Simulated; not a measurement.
# F2H3N2V: reading failed and doubtful runs

4 inputs were typed for F2H3N2V. Each is run as it stands; the log then has to tell whether the result can be used.

The runs use an electronic-structure code, Gaussian basis; the settings change from run to run.

## 1. The relaxed structure

The geometry comes from an earlier relaxation with PBE0-D4 in a triple-zeta def2 set; it is a stationary point, not always the lowest conformer.

SMILES `[NH]=[V]([NH2])([F])[F]`, 8 atoms, charge 0, spin multiplicity 1.

Atoms are counted from 1 here; the program's logs count them from 0.

Bond lengths: N1–V2 1.600 Å, N1–H6 1.012 Å, V2–N3 1.805 Å, V2–F4 1.743 Å, V2–F5 1.743 Å, N3–H7 1.007 Å, N3–H8 1.013 Å. Angles: V2–N1–H6 168.9°, N1–V2–N3 103.6°, N1–V2–F4 111.4°, N1–V2–F5 111.4°, N3–V2–F4 110.6°, N3–V2–F5 110.6°, F4–V2–F5 109.2°, V2–N3–H7 127.3°, V2–N3–H8 120.1°, H7–N3–H8 112.6°.

## 2. Attempt 1

File in.yaml:

```yaml
crystal:
  periodic: [false, false, false]
  atoms:
    - {symbol: N, position_ang: [-1.242809, 0.889155, 0.338319]}
    - {symbol: V, position_ang: [0.069748, 0.401506, -0.588924]}
    - {symbol: N, position_ang: [0.699498, -1.213857, 0.532525]}
    - {symbol: F, position_ang: [-0.397022, -0.151767, -2.103892]}
    - {symbol: F, position_ang: [1.125233, 1.814043, -0.558578]}
    - {symbol: H, position_ang: [-1.993277, 1.156762, 0.697884]}
    - {symbol: H, position_ang: [0.279077, -1.356879, 1.197045]}
    - {symbol: H, position_ang: [1.193744, -1.592923, 0.077527]}
basis:
  gaussian: {orbitals: 6-31G, fitting: {mean_field: cc-pVTZ-jkfit}, nuclear_model: gaussian}
hamiltonian: {xc: {name: wPBEh}}
accuracy: high
output: {forces: true}
```

Launch:

```console
dft run in.yaml --threads 4 --pin off --events-out ev --progress --plain --max-ram 10444MiB
```

The log of the run:

```text
Functional definition: wPBEh
  name "wPBEh"
  cite "Heyd, Scuseria & Ernzerhof, J. Chem. Phys. 118, 8207 (2003) doi:10.1063/1.1564060"
  cite "Krukau, Vydrov, Izmaylov & Scuseria, J. Chem. Phys. 125, 224106 (2006) doi:10.1063/1.2404663"
  cite "Heyd & Scuseria, J. Chem. Phys. 120, 7274 (2004) doi:10.1063/1.1668634"
  cite "Ernzerhof & Perdew, J. Chem. Phys. 109, 3313 (1998) doi:10.1063/1.476928"
  cite "Perdew, Burke & Ernzerhof, Phys. Rev. Lett. 77, 3865 (1996) doi:10.1103/PhysRevLett.77.3865"
  parent pbe
  parameter a = 0.25
  parameter omega = 0.11/bohr
  exchange = wpbe_x - a*pbe_x_sr(omega) + a*exact_x_sr(omega)
  correlation = pbe_c
Error: <dir> the basis set cc-pVTZ-JKFIT has no functions for V
```

Wall time 0.1 s (4 threads of Arm Neoverse V2, shared host).

**Diagnosis.** Refused before any calculation. The fitting set named has no entry for an element of this molecule. Cure: leave the fitting key out, or name a set that covers all elements and suits the basis. Its coordinates are also moved off the relaxed structure.

## 3. Attempt 2

File in.yaml:

```yaml
crystal:
  periodic: [false, false, false]
  atoms:
    - {symbol: N, position_ang: [-1.197973, 0.872909, 0.380207]}
    - {symbol: V, position_ang: [0.053329, 0.357721, -0.473950]}
    - {symbol: N, position_ang: [0.651500, -1.062640, 0.465015]}
    - {symbol: F, position_ang: [-0.427936, -0.124895, -2.077639]}
    - {symbol: F, position_ang: [1.288960, 1.580752, -0.591253]}
    - {symbol: H, position_ang: [-2.003803, 1.335119, 0.780487]}
    - {symbol: H, position_ang: [0.273667, -1.429839, 1.322827]}
    - {symbol: H, position_ang: [1.454356, -1.586226, 0.138507]}
basis:
  gaussian: {orbitals: ANO-RCC-VTZP}
hamiltonian: {xc: {name: CCSD(T)}}
accuracy: high
```

The command is unchanged.

The log of the run:

```text
Error: YAML parse error: error: line 14 column 19: hamiltonian.xc: no functional is named "CCSD(T)"; the names, which are not case-sensitive, are SVWN5, SPW92, PBE, PBE0, PBEsol, revPBE, revPBE0, RPBE, rPW86-PBE, HSE06, wPBEh, LC-wPBE, HISS, HF, BLYP, B3LYP, B3LYP5, BHLYP, CAM-B3LYP, r2SCAN, r2SCANh, r2SCAN0, r2SCAN50, B97, wB97, wB97X, wB97X-V, B97M-V, wB97M-V, B2PLYP, B2GP-PLYP, PBE0-DH, PBE-QIDH
  --> <input>:14:19
   |
12 | basis:
13 |   gaussian: {orbitals: ANO-RCC-VTZP}
14 | hamiltonian: {xc: {name: CCSD(T)}}
   |                   ^ hamiltonian.xc: no functional is named "CCSD(T)"; the names, which are not case-sensitive, are SVWN5, SPW92, PBE, PBE0, PBEsol, revPBE, revPBE0, RPBE, rPW86-PBE, HSE06, wPBEh, LC-wPBE, HISS, HF, BLYP, B3LYP, B3LYP5, BHLYP, CAM-B3LYP, r2SCAN, r2SCANh, r2SCAN0, r2SCAN50, B97, wB97, wB97X, wB97X-V, B97M-V, wB97M-V, B2PLYP, B2GP-PLYP, PBE0-DH, PBE-QIDH
15 | accuracy: high
   |
```

It took 0.05 s on 4 threads of Arm Neoverse V2, shared host.

What is wrong: The program refused the input. The method's name isn't one that the program takes here. To mend it, set xc to hf, put the coupled-cluster method under correlation, and drop any dispersion key.

## 4. Attempt 3

File in.yaml:

```yaml
crystal:
  periodic: [false, false, false]
  atoms:
    - {symbol: N, position_ang: [-1.197973, 0.872909, 0.380207]}
    - {symbol: V, position_ang: [0.053329, 0.357721, -0.473950]}
    - {symbol: N, position_ang: [0.651500, -1.062640, 0.465015]}
    - {symbol: F, position_ang: [-0.427936, -0.124895, -2.077639]}
    - {symbol: F, position_ang: [1.288960, 1.580752, -0.591253]}
    - {symbol: H, position_ang: [-2.003803, 1.335119, 0.780487]}
    - {symbol: H, position_ang: [1.454356, -1.536226, 0.188507]}
    - {symbol: H, position_ang: [1.454356, -1.586226, 0.138507]}
basis:
  gaussian: {orbitals: "6-31G*"}
hamiltonian: {xc: {name: B97}}
scf: {lower_state_search: light}
output: {forces: true}
```

Launched as before.

The log of the run, shortened:

```text
Functional definition: B97
  name "B97"
  cite "Becke, J. Chem. Phys. 107, 8554 (1997) doi:10.1063/1.475007"
[...]
      + integral(e_c_pw_opposite_spin*poly(b97_u_opposite, cos0, cos1, cos2))
1006 factors; integrals over basis functions are off by at most 8.0e-4 eV
[...]
mean field -33977.93966641 eV, -1248.6662516657 hartree, gradient 8.1e-5 eV, S^2 0.000000; 0 other end points of the search recorded, 0 dependent functions left out
[...]
reference -33977.93971536 eV, -1248.6662534647 hartree; 29, 29 occupied and 73, 73 virtual orbitals, 1006 factors
Total energy: -33977.93971536 eV, -1248.6662534647 hartree
Atom 0 at    -1.197973     0.872909     0.380207 Å, force    -0.170812    -0.322315     0.549257 eV/Å
Atom 1 at     0.053329     0.357721    -0.473950 Å, force     1.025083     0.590415    -1.799373 eV/Å
Atom 2 at     0.651500    -1.062640     0.465015 Å, force    -9.564662     4.465183     5.316082 eV/Å
Atom 3 at    -0.427936    -0.124895    -2.077639 Å, force     0.062761     0.107207     0.142441 eV/Å
Atom 4 at     1.288960     1.580752    -0.591253 Å, force    -0.160329    -0.120735    -0.038808 eV/Å
Atom 5 at    -2.003803     1.335119     0.780487 Å, force    -0.226255     0.157134     0.076323 eV/Å
Atom 6 at     1.454356    -1.536226     0.188507 Å, force     4.597163  2016.403706  2016.910640 eV/Å
Atom 7 at     1.454356    -1.586226     0.138507 Å, force     4.437051 -2021.280596 -2021.156562 eV/Å
Dipole moment:     0.061238    -0.155406     0.121241 e Å
```

Run time: 3.3 s. Hardware: 4 threads of Arm Neoverse V2, shared host.

What is wrong: It ended without an error, which proves nothing about the input. One atom was put on top of another. The shortest distance is 0.07 Å (H7–H8), against 1.01 Å in the relaxed molecule. Its energy is no property of the relaxed molecule. To mend it, restore the atom's position.

## 5. Attempt 4

File in.yaml:

```yaml
crystal:
  periodic: [false, false, false]
  atoms:
    - {symbol: N, position_ang: [-1.197973, 0.872909, 0.380207]}
    - {symbol: V, position_ang: [0.053329, 0.357721, -0.473950]}
    - {symbol: N, position_ang: [0.651500, -1.062640, 0.465015]}
    - {symbol: F, position_ang: [-0.427936, -0.124895, -2.077639]}
    - {symbol: F, position_ang: [1.288960, 1.580752, -0.591253]}
    - {symbol: H, position_ang: [-2.003803, 1.335119, 0.780487]}
    - {symbol: H, position_ang: [0.273667, -1.429839, 1.322827]}
    - {symbol: H, position_ang: [1.454356, -1.586226, 0.138507]}
basis:
  gaussian: {orbitals: cc-pVDZ}
hamiltonian: {xc: {name: B3LYP-D3}}
```

The command is unchanged.

The log of the run:

```text
Error: YAML parse error: error: line 14 column 19: hamiltonian.xc: no functional is named "B3LYP-D3"; the names, which are not case-sensitive, are SVWN5, SPW92, PBE, PBE0, PBEsol, revPBE, revPBE0, RPBE, rPW86-PBE, HSE06, wPBEh, LC-wPBE, HISS, HF, BLYP, B3LYP, B3LYP5, BHLYP, CAM-B3LYP, r2SCAN, r2SCANh, r2SCAN0, r2SCAN50, B97, wB97, wB97X, wB97X-V, B97M-V, wB97M-V, B2PLYP, B2GP-PLYP, PBE0-DH, PBE-QIDH
  --> <input>:14:19
   |
12 | basis:
13 |   gaussian: {orbitals: cc-pVDZ}
14 | hamiltonian: {xc: {name: B3LYP-D3}}
   |                   ^ hamiltonian.xc: no functional is named "B3LYP-D3"; the names, which are not case-sensitive, are SVWN5, SPW92, PBE, PBE0, PBEsol, revPBE, revPBE0, RPBE, rPW86-PBE, HSE06, wPBEh, LC-wPBE, HISS, HF, BLYP, B3LYP, B3LYP5, BHLYP, CAM-B3LYP, r2SCAN, r2SCANh, r2SCAN0, r2SCAN50, B97, wB97, wB97X, wB97X-V, B97M-V, wB97M-V, B2PLYP, B2GP-PLYP, PBE0-DH, PBE-QIDH
```

Run time: 0.05 s. Hardware: 4 threads of Arm Neoverse V2, shared host.

Diagnosis: Refused before any calculation. The method's name isn't one that the program takes here. Fix: name a functional that the program knows.

## 6. How the tries ended

| attempt | level | ended | cause | time |
| --- | --- | --- | --- | --- |
| 1 | wPBEh/6-31G | refused | the fitting set named has no entry for an element of this molecule | 0.1 s |
| 2 | CCSD(T)/ANO-RCC-VTZP | refused | the method's name isn't one that the program takes here | 0.05 s |
| 3 | B97/6-31G* | converged | one atom was put on top of another | 3.3 s |
| 4 | B3LYP-D3/cc-pVDZ | refused | the method's name isn't one that the program takes here | 0.05 s |

3 refused, 1 converged. A refusal costs next to no computing time. The dangerous case is the input that converges on a wrong geometry, charge, spin, basis or grid: often only a look at the input shows it.
